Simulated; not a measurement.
# SrCo2Si2: a trial structure relaxed, part 3 of 3

Where does SrCo2Si2 go from the start given, structure listed in a database for this formula (I4/mmm, No. 139)?

DFT PBEsol, scalar-relativistic, plane waves, PAW. Earlier steps stand in the parts before.

## 4. Variant: lower_state_search standard, scf.algorithm density_mixing

input.yaml reads:

```yaml
crystal:
  lattice:
    - [-1.9481923585, 1.9481923585, 5.2343541298]
    - [1.9481923585, -1.9481923585, 5.2343541298]
    - [1.9481923585, 1.9481923585, -5.2343541298]
  atoms:
    - { symbol: Sr, position: [0.0, 0.0, 0.0] }
    - { symbol: Co, position: [0.75, 0.25, 0.5] }
    - { symbol: Co, position: [0.25, 0.75, 0.5] }
    - { symbol: Si, position: [0.6428410176, 0.6428410176, 0.0] }
    - { symbol: Si, position: [0.3571589824, 0.3571589824, 0.0] }
basis:
  ecutwfc: 420
kpoints:
  mp_grid: { grid: [14, 14, 14] }
hamiltonian:
  xc: pbesol
scf:
  occupations: { method: gaussian, width: 0.1 }
  lower_state_search: standard
  algorithm: density_mixing
output:
  forces: true
  eigenvalues: true
  stress: true
```

Started as:

```console
$ dft run input.yaml --threads 1 --pin off --max-ram 2560MiB --backend cpu --events-out ev --progress --plain --runs-dir out
```

The program printed, shortened:

```text
Warning: RAYON_NUM_THREADS=1 ignored (pool sized by the plan → 1); use --threads N
[...]
Pseudopotentials: kind: paw
Pseudopotential: Sr, paw, valence charge 10, recommended cutoff 420 eV (normal), Sr.paw
Pseudopotential: Co, paw, valence charge 17, recommended cutoff 420 eV (normal), Co.paw
Pseudopotential: Si, paw, valence charge 4, recommended cutoff 420 eV (normal), Si.paw
Functional definition: PBEsol
[...]
Crystal: 5 atoms, lattice volume = 79.467 Å³
[...]
  atom   2  Co     0.00000000    -0.00000000     0.00000000
  atom   3  Co     0.00000000     0.00000000     0.00000000
  atom   4  Si     0.00000000    -0.00000000    -0.00215715
  atom   5  Si     0.00000000    -0.00000000     0.00215715
[...]
--- Stress (GPa, compression-positive) ---
       -0.000857      -0.000000       0.000000
       -0.000000      -0.000857       0.000000
        0.000000      -0.000000      -0.013991
  P = ⅓ Tr σ = -0.0052 GPa (-0.052 kbar)
--- Band table (eV; the first three rows and the last of 244) ---
[...]
```

It took 13 s on 1 thread of AMD EPYC 9R45 (Zen 5), shared host; peak memory 0.74 GiB.

| run | ending | energy change | pressure (GPa) | gap (eV) | force (eV/Å) | cycles | time |
| --- | --- | --- | --- | --- | --- | --- | --- |
| step 3 | converged | 0 | 0.0 | 0.00 | 0.00 | - | 66 s |
| variant | converged | 0.0 meV/atom | 0.0 | 0.00 | 0.00 | 8 | 13 s |

The changed input (search for lower states and solver) leaves the energy the same to the digits printed.

## 5. Results

This closing draws on all 3 parts. Changes of volume or cell count from the first structure of part 1.

Formation energies count from the elements, computed with the same settings in runs not shown here.

```
                          quantity                                                                       value
               cell (conventional)  a = 3.896 Å, b = 3.896 Å, c = 10.469 Å, α = 90.00°, β = 90.00°, γ = 90.00°
                       space group                                                            I4/mmm (No. 139)
                            volume                                                               15.89 Å³/atom
                   gap on the mesh                                                                none (metal)
formation energy from the elements                                                              -0.584 eV/atom
```

The space group stayed I4/mmm, and from the first guess the volume went from 16.58 to 15.89 Å³/atom. With -0.58 eV/atom it lies under the elements, which doesn't yet make it stable against other compounds of them. A spin-polarised run here lost its starting moments, which speaks against magnetism, though one start doesn't rule it out.
